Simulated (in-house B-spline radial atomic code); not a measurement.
**Ds⁹⁷⁺: ionisation energy by several methods**

Aim: the ionisation energy of Ds⁹⁷⁺ by several methods, each as the difference of two self-consistent energies (Ds⁹⁷⁺ and the next ion, [Ne] 3s2).

The numbers are computed with in-house B-spline radial atomic code version 1 (non-relativistic, several functionals, spin-polarised, exact exchange averaged over the configuration; spherical all-electron atom at the radial basis limit), except any that are marked as measured or tabulated.

## 1. The atom as given

| Quantity | Value |
| --- | --- |
| element | darmstadtium (Z = 110) |
| charge | +97 |
| electrons | 13 |
| configuration | [Ne] 3s2 3p1 |
| nucleus | point |

The outer shells:

[Ne] 3s2 3p1
```
[Ne] core
3s [↑↓]
3p [↑ ][  ][  ]
```

Where spins are not typed, each open shell is filled with up spins first.

## 2. BHandHLYP

Settings of the run:

```ini
Z = 110
electrons = 13.0
configuration = [Ne] 3s2 3p1
hamiltonian = nr
method = bhandhlyp
spin_polarised = True
exact_exchange = averaged over the configuration
```

The run is started by

```
python run_scf.py task.json out
```

One command runs all members of the session, one after another, from task.json.

Results of the run (chosen fields of its result record, rounded):

```text
status: converged
scf [iteration, energy, orbital gradient]:
  - [1, -24919.0041958, 17.8]
  - [2, -24963.6111318, 0.554]
  - [3, -24963.640648, 0.269]
  - [4, -24963.6476025, 0.131]
  - [5, -24963.6497427, 0.00374]
  - [6, -24963.6497446, 3.03e-06]
  - [7, -24963.6497446, 9.42e-08]
energy [hartree]: {"total": -24963.6497446, "kinetic": 24962.9874122, "nuclear": -51153.9682769, "coulomb": 1431.87456553, "exact_exchange": -100.983526965, "xc": -103.559918451}
orbitals [hartree, bohr; first row names the columns]:
  - ["name", "occ", "eps", "<r>", "<r^2>", "<1/r>", "r_max", "density_at_nucleus", "spin_orbit_zeta"]
  - ["1s up", 1.0, -5744.2004, 0.013723, 0.00025145, 109.47, 0.0091213, 419650.0, "-"]
  - ["1s down", 1.0, -5743.8753, 0.013722, 0.00025143, 109.48, 0.0091211, 419680.0, "-"]
  - ["2s up", 1.0, -1327.1612, 0.056342, 0.0037085, 26.516, 0.048778, 49171.0, "-"]
  - ["2s down", 1.0, -1326.9297, 0.056329, 0.0037064, 26.52, 0.048777, 49180.0, "-"]
  - ["2p up", 3.0, -1305.5834, 0.047405, 0.0027062, 26.479, 0.037657, "-", 144.72]
  - ["2p down", 3.0, -1305.2217, 0.047406, 0.002706, 26.476, 0.037665, "-", 144.68]
  - ["3s up", 1.0, -565.79939, 0.13021, 0.019248, 11.412, 0.12511, 13633.0, "-"]
  - ["3s down", 1.0, -564.6228, 0.13028, 0.019268, 11.401, 0.12513, 13599.0, "-"]
  - ["3p up", 1.0, -558.05807, 0.12197, 0.017128, 11.375, 0.1162, "-", 39.984]
sum_r [bohr^k]: {"-1": 465.0361, "1": 0.8070142, "2": 0.07979717}
density_at_nucleus [bohr^-3]: 964908.0
spin_density_at_nucleus [bohr^-3]: -6.066
mass_velocity [hartree]: -12290.05
darwin [hartree]: 8878.286
ionisation_energy [hartree]: 559.683968
```

It took 0.18 s on 1 thread, shared host.

The run also solves the next ion with the same method; the record keeps the difference, ionisation_energy.

## 3. ωB97X

Settings: those of step 2 with these lines changed.

```diff
@@ -4,3 +4,3 @@
 hamiltonian = nr
-method = bhandhlyp
+method = wb97x
 spin_polarised = True
```

Result record:

```text
status: converged
scf [iteration, energy, orbital gradient]:
  - [1, -24919.8400555, 17.8]
  - [2, -24964.4326045, 0.601]
  - [3, -24964.4707238, 0.29]
  - [4, -24964.47963, 0.14]
  - [5, -24964.4823398, 0.00467]
  - [6, -24964.4823429, 1.08e-05]
  - [7, -24964.4823429, 5.46e-06]
  - [8, -24964.4823429, 2.31e-06]
  - [9, -24964.4823429, 1.91e-06]
  - [10, -24964.4823429, 8.06e-08]
energy [hartree]: {"total": -24964.4823429, "kinetic": 24963.8983395, "nuclear": -51154.9526165, "coulomb": 1433.07405723, "exact_exchange": -33.561892489, "xc": -172.940230659}
orbitals [hartree, bohr; first row names the columns]:
  - ["name", "occ", "eps", "<r>"]
  - ["1s up", 1.0, -5734.0924, 0.013723]
  - ["1s down", 1.0, -5733.8496, 0.013723]
  - ["2s up", 1.0, -1323.4615, 0.056368]
  - ["2s down", 1.0, -1323.2838, 0.056356]
  - ["2p up", 3.0, -1302.4835, 0.047409]
  - ["2p down", 3.0, -1302.2187, 0.047407]
  - ["3s up", 1.0, -564.97462, 0.13011]
  - ["3s down", 1.0, -564.06222, 0.13019]
  - ["3p up", 1.0, -557.17455, 0.12189]
sum_r [bohr^k]: {"-1": 465.045, "1": 0.8068086, "2": 0.07972333}
ionisation_energy [hartree]: 559.780782
```

It took 0.51 s on 1 thread, shared host.

## 4. B3LYP

Settings: those of step 3 with these lines changed.

```diff
@@ -4,3 +4,3 @@
 hamiltonian = nr
-method = wb97x
+method = b3lyp
 spin_polarised = True
```

Result record:

```text
status: converged
scf [iteration, energy, orbital gradient]:
  - [1, -24918.1447887, 17.8]
  - [2, -24962.7212665, 0.598]
  - [3, -24962.7590208, 0.289]
  - [4, -24962.7678461, 0.14]
  - [5, -24962.7705331, 0.00461]
  - [6, -24962.7705362, 2.24e-06]
  - [7, -24962.7705362, 3.9e-08]
energy [hartree]: {"total": -24962.7705361, "kinetic": 24961.8889399, "nuclear": -51152.8615638, "coulomb": 1432.96344489, "exact_exchange": -40.3910990892, "xc": -164.370258063}
orbitals [hartree, bohr; first row names the columns]:
  - ["name", "occ", "eps", "<r>"]
  - ["1s up", 1.0, -5735.1222, 0.013724]
  - ["1s down", 1.0, -5734.8617, 0.013723]
  - ["2s up", 1.0, -1323.759, 0.05637]
  - ["2s down", 1.0, -1323.5497, 0.056359]
  - ["2p up", 3.0, -1302.7597, 0.04741]
  - ["2p down", 3.0, -1302.4699, 0.047408]
  - ["3s up", 1.0, -564.86747, 0.13019]
  - ["3s down", 1.0, -563.90118, 0.13024]
  - ["3p up", 1.0, -557.12429, 0.12193]
sum_r [bohr^k]: {"-1": 465.026, "1": 0.8069873, "2": 0.07978542}
ionisation_energy [hartree]: 559.737517
```

Wall time 0.18 s (1 thread, shared host).

## 5. All methods side by side

| method | rung | total energy (hartree) | ΔSCF (eV) | −ε highest (eV) | ΔSCF less tabulated (eV) |
| --- | --- | --- | --- | --- | --- |
| BHandHLYP | global hybrid | -24963.6497 | 15229.8 | 15185.5 (3p up) | -3370.2 |
| B3LYP | global hybrid | -24962.7705 | 15231.2 | 15160.1 (3p up) | -3368.8 |
| ωB97X | range-separated hybrid | -24964.4823 | 15232.4 | 15161.5 (3p up) | -3367.6 |

The tabulated ionisation energy is 18600 ± 400 eV (tabulated theoretical; NIST Atomic Spectra Database). ωB97X comes nearest (-3367.6 eV) and BHandHLYP is farthest (-3370.2 eV, 18 %). All methods miss on the same side by much the same amount, which points to something that they share. These runs lack relativity altogether, which can outweigh the gaps between the methods, so the nearest may be so by luck. These runs leave out relativity, which matters at this nuclear charge. Open shells are averaged (over orientations, and over spins where the run is restricted), while tables refer to the lowest levels.

What each method cost (CPU seconds, one thread, shared host; runs marked * also made radial tables):

| method | CPU time | miss (eV) |
| --- | --- | --- |
| BHandHLYP | 0.18 s | -3370.2 |
| B3LYP | 0.18 s | -3368.8 |
| ωB97X | 0.51 s | -3367.6 |
